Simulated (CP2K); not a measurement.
**A workflow on C9H19N (2,2,6,6-tetramethylpiperidine)**

Wanted: a geometry optimisation (AM1), then a short trajectory (AM1) of C9H19N (2,2,6,6-tetramethylpiperidine). 

The results are computed with CP2K 2026.2.

2 further runs of the same task are left out: 2 set aside as unsound or not needed.

**The experiment to reproduce.**

From CRC Handbook of Chemistry and Physics, for the gas at 298.15 K: heat of formation -38.2 kcal/mol.

How close the calculation comes is told below.

## (1) Starting point

C9H19N: 29 atoms, total charge 0, spin state singlet. SMILES: `CC1(C)CCCC(C)(C)N1`. Geometry: relaxed at GFN2-xTB. This is one conformer, not always the lowest. The run starts from this shape.

Some bond lengths: C1–C2 1.534 Å, C2–C3 1.534 Å, C2–C4 1.542 Å, C4–C5 1.525 Å, C5–C6 1.525 Å, C6–C7 1.542 Å, C7–C8 1.534 Å, C7–C9 1.534 Å, C2–N10 1.462 Å, C7–N10 1.461 Å, C1–H11 1.088 Å, C1–H12 1.086 Å, C1–H13 1.084 Å, C3–H14 1.087 Å, C3–H15 1.089 Å, C3–H16 1.087 Å. Some angles: C1–C2–C3 107.6°, C1–C2–C4 110.9°, C1–C2–N10 110.3°, C3–C2–C4 108.9°, C3–C2–N10 106.5°, C4–C2–N10 112.5°, C2–C4–C5 112.0°, C4–C5–C6 109.9°, C5–C6–C7 112.0°, C6–C7–C8 110.9°.

## (2) A structure relaxation at AM1 (run 1)

File molecule.xyz:

```xyz
29

C     -1.527530    -0.771500    -1.374390
C     -0.976750    -0.846680     0.055670
C     -1.433640    -2.181220     0.658880
C     -1.529390     0.305940     0.918760
C     -0.854990     1.635520     0.596650
C      0.655440     1.504660     0.763580
C      1.236390     0.367330    -0.101320
C      1.310970     0.785280    -1.575730
C      2.665800     0.067680     0.368390
N      0.484340    -0.878360     0.035160
H     -2.572810    -1.071650    -1.383860
H     -0.963440    -1.444320    -2.013760
H     -1.462900     0.229790    -1.784540
H     -1.053700    -3.005320     0.060350
H     -1.064110    -2.294520     1.677060
H     -2.519120    -2.235820     0.683610
H     -1.351750     0.072600     1.972710
H     -2.608040     0.383270     0.770800
H     -1.096690     1.944330    -0.421120
H     -1.232380     2.410390     1.268950
H      1.147560     2.443670     0.504080
H      0.871580     1.292540     1.814790
H      1.513050    -0.088700    -2.188140
H      0.388880     1.240770    -1.918070
H      2.113900     1.505330    -1.715370
H      3.089520    -0.734530    -0.230490
H      3.292690     0.950070     0.267870
H      2.675830    -0.239100     1.413310
H      0.801290    -1.347450     0.876160
```

File mol.inp:

```
&FORCE_EVAL
  METHOD QUICKSTEP
  &DFT
    &QS
      METHOD AM1
      EPS_DEFAULT 1.0E-10
      &SE
        &COULOMB
          CUTOFF [angstrom] 50
          RC_RANGE [angstrom] 0
        &END COULOMB
        &EXCHANGE
          CUTOFF [angstrom] 50
          RC_RANGE [angstrom] 0
        &END EXCHANGE
      &END SE
    &END QS
    # cluster boundary conditions
    &POISSON
      PERIODIC NONE
      POISSON_SOLVER ANALYTIC
    &END POISSON
    &SCF
      SCF_GUESS ATOMIC
      EPS_SCF 1.0E-07
      MAX_SCF 100
      &DIAGONALIZATION
        ALGORITHM STANDARD
      &END DIAGONALIZATION
      &MIXING
        METHOD DIRECT_P_MIXING
        ALPHA 0.4
      &END MIXING
    &END SCF
    # extra output
    &PRINT
      &MOMENTS
        PERIODIC F
        REFERENCE COM
        MAX_MOMENT 1
      &END MOMENTS
      &MULLIKEN OFF
      &END MULLIKEN
      &HIRSHFELD OFF
      &END HIRSHFELD
    &END PRINT
  &END DFT
  # structure
  &SUBSYS
    # vacuum box
    &CELL
      ABC 17.9 17.4 16.2
      PERIODIC NONE
    &END CELL
    &TOPOLOGY
      COORD_FILE_NAME molecule.xyz
      COORD_FILE_FORMAT XYZ
      &CENTER_COORDINATES
      &END CENTER_COORDINATES
    &END TOPOLOGY
  &END SUBSYS
&END FORCE_EVAL

&MOTION
  &GEO_OPT
    OPTIMIZER LBFGS
    MAX_ITER 100
    MAX_FORCE 4.5E-04
    RMS_FORCE 3.0E-04
  &END GEO_OPT
  &PRINT
    &TRAJECTORY
      &EACH
        GEO_OPT 1
      &END EACH
    &END TRAJECTORY
    &FORCES ON
      &EACH
        GEO_OPT 1
      &END EACH
    &END FORCES
    &RESTART OFF
    &END RESTART
    &RESTART_HISTORY OFF
    &END RESTART_HISTORY
  &END PRINT
&END MOTION

&GLOBAL
  PROJECT_NAME mol
  RUN_TYPE GEO_OPT
  PRINT_LEVEL LOW
&END GLOBAL
```

Started as:

```console
OMP_NUM_THREADS=1 cp2k.psmp -i mol.inp -o mol.out
```

The program printed:

```text
CP2K| version string:                                       CP2K version 2026.2
[...]
 GLOBAL| Method name                                                        CP2K
[...]
 GLOBAL| Run type                                                        GEO_OPT
[...]
                             - Atoms:                                         29
[...]
                             - Spherical basis functions:                     59
[...]
 Number of electrons:                                                         60
[...]
     1 P_Mix/Diag. 0.40E+00    0.0     0.83898502       -40.5192924464 -4.05E+01
[...]
  *** SCF run converged in    18 steps ***
[...]
 ENERGY| Total FORCE_EVAL ( QS ) energy [hartree]            -59.596155913840960
[...]
 OPT| Step number                                                              1
[...]
 OPT| Total energy [hartree]                                      -59.6053816910
[...]
 OPT| Step number                                                             21
[...]
 OPT| Total energy [hartree]                                      -59.6105061090
[...]
 OPT| Step number                                                             22
[...]
 OPT| Total energy [hartree]                                      -59.6105112487
[...]
 ***                    GEOMETRY OPTIMIZATION COMPLETED                      ***
[...]
    10 DIIS/Diag.  0.52E-07    0.0     0.00000006       -59.6105112487  5.68E-14
  *** SCF run converged in    10 steps ***
  Core-core repulsion energy [eV]:                           8312.62073109694575
  Core Hamiltonian energy [eV]:                             -2466.29874290916950
  Two-electron integral energy [eV]:                       -14936.81298332276310
  Electronic energy [eV]:                                   -9934.70523457055060
  Total energy [eV]:                                        -1622.08450347360531
  Atomic reference energy [eV]:                              1620.80433728923526
  Heat of formation [kcal/mol]:                               -29.52133586641142
[...]
 SE_DIPOLE| Moment [Debye]          0.28595253      -0.63038299      -0.84094797
 SE_DIPOLE| Derivative [a.u.]       0.00000000       0.00000000       0.00000000
 ENERGY| Total FORCE_EVAL ( QS ) energy [hartree]            -59.610511248687601
[...]
```

It took 1.4 s on 1 thread of Arm Neoverse V1, shared host.

Steps, from the record of the run:

```tsv
step	energy from the first frame kept (eV)	largest force (eV/Å)
1	0.0000	0.9090
2	-0.0445	0.3389
3	-0.0626	0.1500
4	-0.0693	0.2329
5	-0.0843	0.2506
6	-0.1038	0.9555
7	-0.1207	0.3472
8	-0.1265	0.0997
9	-0.1292	0.0928
10	-0.1317	0.1038
11	-0.1335	0.1951
12	-0.1352	0.0992
13	-0.1356	0.0383
14	-0.1360	0.0396
15	-0.1366	0.0770
16	-0.1371	0.0837
17	-0.1376	0.0392
18	-0.1381	0.0413
19	-0.1387	0.0813
20	-0.1390	0.1229
21	-0.1394	0.0262
22	-0.1396	0.0220
23	-0.1396	0.0220
```

After the run. Some bond lengths: C1–C2 1.538 Å, C2–C3 1.544 Å, C2–C4 1.546 Å, C4–C5 1.511 Å, C5–C6 1.511 Å, C6–C7 1.545 Å, C7–C8 1.538 Å, C7–C9 1.544 Å, C2–N10 1.469 Å, C7–N10 1.469 Å, C1–H11 1.116 Å, C1–H12 1.116 Å, C1–H13 1.115 Å, C3–H14 1.116 Å, C3–H15 1.116 Å, C3–H16 1.116 Å. Some angles: C1–C2–C3 106.6°, C1–C2–C4 108.7°, C1–C2–N10 111.3°, C3–C2–C4 106.4°, C3–C2–N10 109.5°, C4–C2–N10 114.0°, C2–C4–C5 112.4°, C4–C5–C6 111.2°, C5–C6–C7 112.4°, C6–C7–C8 108.7°.

## (3) Molecular dynamics at AM1 (LANGEVIN dynamics) (run 2)

File molecule.xyz:

```xyz
29

C      7.079806     8.198441     6.842426
C      7.659919     8.098404     8.263724
C      7.100108     6.796167     8.876705
C      7.093940     9.259735     9.112025
C      7.776546    10.574564     8.815391
C      9.276088    10.456815     8.957169
C      9.858875     9.304656     8.107824
C      9.928789     9.760934     6.640414
C     11.316864     9.109286     8.577813
N      9.127353     8.037114     8.237478
H      5.994509     7.938187     6.870816
H      7.598542     7.492000     6.151621
H      7.182456     9.232488     6.437928
H      7.419792     5.912810     8.274669
H      7.448613     6.665899     9.929114
H      5.985621     6.845852     8.879068
H      7.218283     9.014002    10.199627
H      5.995707     9.347767     8.910074
H      7.519289    10.909167     7.776146
H      7.395151    11.360938     9.519968
H      9.763854    11.414851     8.642633
H      9.534608    10.284858    10.035283
H     10.177367     8.903989     5.970185
H      8.959740    10.202621     6.309902
H     10.723379    10.538234     6.536264
H     11.822964     8.326426     7.964653
H     11.868493    10.071656     8.459217
H     11.355262     8.811929     9.653033
H      9.440657     7.574136     9.072557
```

File molecule.inp:

```
&GLOBAL
  PROJECT_NAME molecule
  RUN_TYPE MD
  PRINT_LEVEL LOW
  SEED 404
&END GLOBAL

&FORCE_EVAL
  METHOD Quickstep
  &DFT
    &QS
      METHOD AM1
      EPS_DEFAULT 1.0E-10
      &SE
        &COULOMB
          CUTOFF [angstrom] 50
          RC_RANGE [angstrom] 0
        &END COULOMB
        &EXCHANGE
          CUTOFF [angstrom] 50
          RC_RANGE [angstrom] 0
        &END EXCHANGE
      &END SE
    &END QS
    &POISSON
      PERIODIC NONE
      POISSON_SOLVER ANALYTIC
    &END POISSON
    &SCF
      SCF_GUESS ATOMIC
      EPS_SCF 1.0E-07
      MAX_SCF 100
      &DIAGONALIZATION
        ALGORITHM STANDARD
      &END DIAGONALIZATION
      &MIXING
        METHOD DIRECT_P_MIXING
        ALPHA 0.4
      &END MIXING
    &END SCF
    &PRINT
      &MOMENTS
        PERIODIC F
        REFERENCE COM
        MAX_MOMENT 1
      &END MOMENTS
      &MULLIKEN OFF
      &END MULLIKEN
      &HIRSHFELD OFF
      &END HIRSHFELD
    &END PRINT
  &END DFT
  ! atoms, cell and kinds
  &SUBSYS
    &CELL
      ABC 17.9 17.5 16.2
      PERIODIC NONE
    &END CELL
    &TOPOLOGY
      COORD_FILE_NAME molecule.xyz
      COORD_FILE_FORMAT XYZ
      &CENTER_COORDINATES
      &END CENTER_COORDINATES
    &END TOPOLOGY
  &END SUBSYS
&END FORCE_EVAL

&MOTION
  &MD
    ENSEMBLE LANGEVIN
    STEPS 80
    TIMESTEP 1
    TEMPERATURE 500
    &LANGEVIN
      GAMMA 0.01
    &END LANGEVIN
  &END MD
  &PRINT
    &TRAJECTORY
      &EACH
        MD 1
      &END EACH
    &END TRAJECTORY
    &FORCES ON
      &EACH
        MD 1
      &END EACH
    &END FORCES
    &RESTART OFF
    &END RESTART
    &RESTART_HISTORY OFF
    &END RESTART_HISTORY
  &END PRINT
&END MOTION
```

Started as:

```console
OMP_NUM_THREADS=1 cp2k.psmp -i molecule.inp > molecule.out 2>&1
```

The program printed:

```text
CP2K| version string:                                       CP2K version 2026.2
[...]
 GLOBAL| Method name                                                        CP2K
[...]
 GLOBAL| Run type                                                             MD
[...]
                             - Atoms:                                         29
[...]
                             - Spherical basis functions:                     59
[...]
 Number of electrons:                                                         60
[...]
     1 P_Mix/Diag. 0.40E+00    0.0     0.83745424       -40.7628696816 -4.08E+01
[...]
  *** SCF run converged in    16 steps ***
[...]
 ENERGY| Total FORCE_EVAL ( QS ) energy [hartree]            -59.610511249063478
[...]
 MD| Step number                                                               1
[...]
    10 DIIS/Diag.  0.53E-07    0.0     0.00000006       -59.5552849729  3.13E-13
  *** SCF run converged in    10 steps ***
  Core-core repulsion energy [eV]:                           8259.31899132169383
  Core Hamiltonian energy [eV]:                             -2464.22740442018630
  Two-electron integral energy [eV]:                       -14831.34661396966658
  Electronic energy [eV]:                                   -9879.90071140502005
  Total energy [eV]:                                        -1620.58172008332645
  Atomic reference energy [eV]:                              1620.80433728923526
  Heat of formation [kcal/mol]:                                 5.13367513180480
[...]
 SE_DIPOLE| Moment [Debye]          0.36134796      -0.65762588      -0.67318619
 SE_DIPOLE| Derivative [a.u.]      -0.00005408       0.00005926       0.00075218
 ENERGY| Total FORCE_EVAL ( QS ) energy [hartree]            -59.555284972869401
[...]
 MD| Temperature [K]                             520.814414           376.789904
[...]
```

Run time: 3.9 s. Hardware: 1 thread of Arm Neoverse V1, shared host.

Steps, from the record of the run:

```tsv
step	potential energy change (eV)	largest force (eV/Å)	temperature (K)
0	0.0000	0.0220	500
4	0.6934	3.2359	309
8	1.1582	3.6004	229
12	0.7386	2.6002	356
16	0.8694	3.1777	315
20	1.1961	3.6671	251
24	1.1214	2.6006	271
28	1.0315	3.2599	336
32	0.9371	3.7907	395
36	0.9741	2.8015	418
40	1.3100	3.3742	314
44	1.2436	3.6165	384
48	1.1687	2.4806	486
52	1.6789	2.9789	323
56	1.5990	4.1344	370
60	1.4473	3.6114	427
64	1.5731	4.0689	371
68	1.2935	3.2600	481
72	1.4355	2.8934	526
76	1.7481	3.8555	461
80	1.5028	3.7318	521
```

## (4) Outcome

| quantity | value |
| --- | --- |
| run 1, AM1: total energy at the end | -59.61051 Eh |
| run 1, AM1: dipole moment | 1.09 D |
| run 1, AM1: heat of formation | -29.5 kcal/mol |
| run 2, AM1: potential energy of the last frame | -59.55528 Eh |

What this shows: The optimisation (run 1, AM1) took 22 steps. At AM1: The measured heat of formation at 298 K is -38.2 kcal/mol (CRC Handbook of Chemistry and Physics); the method is off by +8.7 kcal/mol. The run spans only 80 fs, so it is not equilibrated: the temperature averages 422 K over its second half, against 500 K at the start.
